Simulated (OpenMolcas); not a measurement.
# Sc²⁺ among point charges: CASSCF and CASPT2 levels and susceptibility

Aim: the splitting of the states of Sc²⁺ in the field of 4 point charges, its lowest levels with spin-orbit coupling and its magnetic susceptibility.

The numbers are computed with OpenMolcas 26.06 (state-averaged CASSCF and CASPT2, spin-orbit coupling by RASSI with atomic mean-field integrals), except any that are marked as measured or tabulated.

## Step 1: The system

```
Species                           : Sc²⁺ (scandium, Z = 21, 19 electrons)
Basis                             : ANO-RCC-VTZP [6s5p3d2f1g], 59 functions
Scalar Hamiltonian                : DKH2, point nucleus
Inactive shells                   : 1s 2s 2p 3s 3p
Active space                      : 1 electron in 5 orbitals (3d)
Some configurations of this space : 3d
Orbitals                          : optimised for each spin and parity, averaged over all roots
```

Outer shells as boxes (Hund's rule):

3d
```
3d [↑ ][  ][  ][  ][  ]
```

The ion sits among 4 point charges of -0.5 e arranged as a square (D4h), 2.04 Å from the ion.

The work runs as a chain of OpenMolcas steps in one folder; each step below is one input file. Labels, J, g values, rates, χT and fits are worked out afterwards by a script from the matrices that RASSI stores. The input lists half of the charges; inversion (Group=XYZ) makes the rest.

## Step 2: One- and two-electron integrals

Contents of a.inp:

```
&GATEWAY
Coord
1

Sc 0.0 0.0 0.0
Basis=ANO-RCC-VTZP
Group=XYZ
NoMove
AngMom=0.0 0.0 0.0
AMFI
XField
2 Angstrom 0
2.040000 0.000000 0.000000 -0.500000
0.000000 2.040000 0.000000 -0.500000
&SEWARD
```

Command:

```sh
$ OMP_NUM_THREADS=1 MOLCAS_MEM=1689 MOLCAS_PROJECT=a pymolcas a.inp > a.log
```

The program printed:

```text
Basis set label: SC.ANO-RCC...6S5P3D2F1G.

      Electronic valence basis set:
      ------------------
      Associated Effective Charge  21.000000 au
      Associated Actual Charge     21.000000 au
      Nuclear Model: Point charge

      Shell  nPrim  nBasis  Cartesian Spherical Contaminant
         s      21       6        X
         p      15       5        X
         d      10       3                 X
         f       6       2                 X
         g       4       1                 X
                  Relativistic Douglas-Kroll-Hess integrals:
                    - DKH order of Hamiltonian: 2
                    - DKH order of Properties : 0
                  Atomic mean-field integrals
```

## Step 3: Reference wave functions, doublets of even parity, 5 roots

Contents of a.inp:

```
&RASSCF
FileOrb=start.orb
Symmetry=1
Spin=2
nActEl=1 0 0
Inactive=3 6
Ras2=5 0
CIRoot=5 5 1
SDav=5
CIMx=300
Iter=120 100
PrWF=0.3
OrbListing=Nothing
MaxOrb=0
>>> COPY $Project.JobIph JOB001
```

Command:

```sh
$ OMP_NUM_THREADS=1 MOLCAS_MEM=1689 MOLCAS_PROJECT=a pymolcas a.inp > a.log
```

start.orb holds the contracted functions of the basis, ordered by shell, or the orbitals of the step before.

The program printed, shortened:

```text
[...]
      Number of active orbitals                  5
[...]
      Spin quantum number                      0.5
[...]
      Active orbitals                            5   0
[...]
      Number of CSFs                             5
      Number of root(s) required                 5
[...]
      Convergence after 13 iterations
[...]
      Natural orbitals and occupation numbers for root  1
      sym 1:  -0.000000   0.000000   1.000000  -0.000000   0.000000
      Natural orbitals and occupation numbers for root  2
      sym 1:  -0.000000   0.000000   1.000000   0.000000   0.000000
      Natural orbitals and occupation numbers for root  3
      sym 1:   0.000000   1.000000  -0.000000   0.000000   0.000000
::    RASSCF root number  1 Total energy:   -763.68984308
::    RASSCF root number  2 Total energy:   -763.68276286
::    RASSCF root number  3 Total energy:   -763.68276286
::    RASSCF root number  4 Total energy:   -763.66607795
::    RASSCF root number  5 Total energy:   -763.64992128
```

## Step 4: RASSI: spin-orbit coupling between the states

Contents of a.inp:

```
&RASSI
NrOfJobIphs=1 5
1 2 3 4 5
IphNames
JOB001
EJob
SpinOrbit
DIPRint=1.0
SOCoupling=1000.0
Subsets=2
Property=9
'ANGMOM' 1 'ANGMOM' 2 'ANGMOM' 3 'MLTPL  1' 1 'MLTPL  1' 2 'MLTPL  1' 3
'AMFI' 1 'AMFI' 2 'AMFI' 3
SOProperty=3
'ANGMOM' 1 'ANGMOM' 2 'ANGMOM' 3
```

The program printed, shortened:

```text
SPIN-FREE ENERGIES:
  (Shifted by EMIN (a.u.) =       -763.6898430834)
 SF State       Relative EMIN(au)   Rel lowest level(eV)    D:o, cm**(-1)      L_eff
     1             0.0000000000        0.0000000000              0.0000         1.9
     2             0.0070802226        0.1926626720           1553.9292         2.0
     3             0.0070802226        0.1926626720           1553.9292         2.0
     4             0.0237651382        0.6466823557           5215.8450         2.0
     5             0.0399218013        1.0863275540           8761.8226         2.0
     Dipole printing threshold changed to   1.00000000E+00
Eigenvalues of complex Hamiltonian:
   -----------------------------------
  (Shifted by EMIN (a.u.) =       -763.6898430834)
 SO State       Relative EMIN(au)   Rel lowest level(eV)    D:o, cm**(-1)     J-value
     1            -0.0000238279        0.0000000000              0.0000         2.0
     2            -0.0000238279        0.0000000000              0.0000         2.0
     3             0.0069311357        0.1892542017           1526.4381         1.9
     4             0.0069311357        0.1892542017           1526.4381         1.9
     5             0.0072473777        0.1978595860           1595.8452         1.8
     6             0.0072473777        0.1978595860           1595.8452         1.8
     7             0.0237608862        0.6472150417           5220.1414         1.2
     8             0.0237608862        0.6472150417           5220.1414         1.2
     9             0.0399318130        1.0872483791           8769.2496         1.2
    10             0.0399318130        1.0872483791           8769.2496         1.2
Weights of the five most important spin-orbit-free states for each spin-orbit state.
[...]
```

These steps: 2 s of run time, 1 thread of Arm Neoverse V1, shared host.

States without spin-orbit coupling:

| state | degeneracy | E (cm-1) | free-ion L (%) |
| --- | --- | --- | --- |
| 2A1 | 1 | 0 | D (100) |
| 2E | 2 | 1554 | D (100) |
| 2B2 | 1 | 5216 | D (100) |
| 2B1 | 1 | 8762 | D (100) |

With spin-orbit coupling:

```
E (cm-1)  Degeneracy  Label  2S+1               g
     0.0           2   E1/2     2  1.72 1.72 2.00
    1526           2   E1/2     2  0.00 0.28 0.28
    1596           2   E3/2     2  0.02 0.02 4.00
    5220           2   E3/2     2  1.82 2.04 2.04
    8769           2   E3/2     2  2.02 2.02 2.18
```

Principal g values are given for doublets only; a zero marks a field direction without first-order Zeeman splitting.

Powder χT (cm³ K/mol): 0.31 at 2 K, 0.31 at 5 K, 0.32 at 10 K, 0.32 at 20 K, 0.34 at 50 K, 0.37 at 100 K, 0.40 at 150 K, 0.43 at 200 K, 0.47 at 250 K, 0.50 at 300 K.

Orbitals of the lowest block (energies include the constant potential of the surroundings):

| shell | space | energy (hartree) | mean occupation | ⟨r²⟩ (bohr²) |
| --- | --- | --- | --- | --- |
| 1s | inactive | -166.8853 | 2.000 | 0.00713 |
| 2s | inactive | -19.3184 | 2.000 | 0.137 |
| 2p | inactive | -15.7454 | 6.000 | 0.115 |
| 3s | inactive | -2.6344 | 2.000 | 1.33 |
| 3p | inactive | -1.6227 | 6.000 | 1.59 |
| 3d | RAS2 |  | 1.000 | 3.33 |

## Step 5: CASPT2: IPEA 0.25, imaginary shift 0.1 (closed shells correlated: 3s 3p)

Contents of a.inp:

```
>>> COPY JOB001 $Project.JobIph
&CASPT2
Multistate=5 1 2 3 4 5
NoMult
Frozen=2 3
IPEA=0.25
Imaginary=0.1
MaxIter=60
WThr=0.0 0.3 0.05
PrWF=0.5
NoMix
```

The program printed:

```text
Orbital specifications:
      -----------------------

      Symmetry species                           1   2
                                                ag  au
      Frozen orbitals                            2   3
      Inactive orbitals                          1   3
      Active orbitals                            5   0
      Secondary orbitals                        22  23
      Deleted orbitals                           0   0
      Number of basis functions                 30  29
Type of calculation                        SS-CASPT2
      Fock operator                              state-specific
      IPEA shift                                 0.25
      Real shift                                 0.00
      Imaginary shift                            0.10
      The input orbitals will be transformed to quasi-canonical
Reference energy:        -763.6898430834
      E2 (Non-variational):      -0.2670569323
      Shift correction:          -0.0001149292
      E2 (Variational):          -0.2671718615
      Total energy:            -763.9570149449
      Residual norm:              0.0000009543
      Reference weight:           0.95186
      Contributions to the CASPT2 correlation energy
      Active & Virtual Only:          0.0000000006
      One Inactive Excited:          -0.0493763366
      Two Inactive Excited:          -0.2176805963
Reference energy:        -763.6827628608
      E2 (Non-variational):      -0.2668682413
      Shift correction:          -0.0001134075
      E2 (Variational):          -0.2669816488
      Total energy:            -763.9497445096
      Residual norm:              0.0000000665
      Reference weight:           0.95219
      Contributions to the CASPT2 correlation energy
      Active & Virtual Only:          0.0000000020
      One Inactive Excited:          -0.0507715157
      Two Inactive Excited:          -0.2160967277
::    CASPT2 Root  1     Total energy:   -763.95701494
::    CASPT2 Root  2     Total energy:   -763.94974451
::    CASPT2 Root  3     Total energy:   -763.94974447
::    CASPT2 Root  4     Total energy:   -763.93269010
::    CASPT2 Root  5     Total energy:   -763.91667960
```

This run took 0.77 s in all on 1 thread of Arm Neoverse V1, shared host.

SS-CASPT2: lowest energy less the reference's lowest, -0.2672 hartree; reference weights 0.952 to 0.953.

Spin-free states, with their symmetry labels:

| state | degeneracy | E (cm-1) | free-ion L (%) |
| --- | --- | --- | --- |
| 2A1 | 1 | 0 | D (100) |
| 2E | 2 | 1596 | D (100) |
| 2B2 | 1 | 5339 | D (100) |
| 2B1 | 1 | 8853 | D (100) |

With spin-orbit coupling:

```tsv
E (cm-1)	Degeneracy	Label	2S+1	g
0	2	E1/2	2	1.73 1.73 2.00
1570	2	E1/2	2	0.00 0.28 0.28
1640	2	E3/2	2	0.02 0.02 4.00
5340	2	E3/2	2	1.82 2.04 2.04
8860	2	E3/2	2	2.02 2.02 2.18
```

Powder χT (cm³ K/mol): 0.31 at 2 K, 0.31 at 5 K, 0.32 at 10 K, 0.32 at 20 K, 0.34 at 50 K, 0.37 at 100 K, 0.40 at 150 K, 0.43 at 200 K, 0.46 at 250 K, 0.49 at 300 K.

## Step 6: The methods side by side

A. CASSCF
B. SS-CASPT2, IPEA 0.25, imaginary shift 0.1 (closed shells correlated: 3s 3p)

| method | ground state | first state of that spin (cm-1) | first gap with spin-orbit (cm-1) | χT at 300 K |
| --- | --- | --- | --- | --- |
| A | 2A1 | 2E 1554 | 1526.4 | 0.50 |
| B | 2A1 | 2E 1596 | 1567.9 | 0.49 |

## Step 7: What came out

| quantity | value |
| --- | --- |
| method | SS-CASPT2, IPEA 0.25, imaginary shift 0.1 (closed shells correlated: 3s 3p) |
| spin-free ground state | 2A1, 1-fold in its orbital part |
| first state of the same spin within the active space | 2E at 1600 cm⁻¹ |
| lowest level | 2-fold E1/2, g = 1.73, 1.73, 2.00 |
| next level | 1567.9 cm⁻¹ |
| χT at 300 K | 0.49 cm³ K/mol |
| effective moment at 300 K | 1.99 μB |

Cost by method:

| method | time of its own steps | time with the reference |
| --- | --- | --- |
| A. CASSCF | 2 s | 2 s |
| B. SS-CASPT2, IPEA 0.25, imaginary shift 0.1, +3s 3p | 0.77 s | 2.8 s |

Times are of one thread on a shared host.

In words: The spin-free ground state (2A1) comes to 100 % from free-ion D terms and keeps the highest spin of the shell. χT at 300 K is 0.49, against 0.38 cm³ K/mol for the spin alone, so orbital moment adds to it. The field of point charges can differ much from that of real complexes. This is an electrostatic model: the charges have no orbitals.
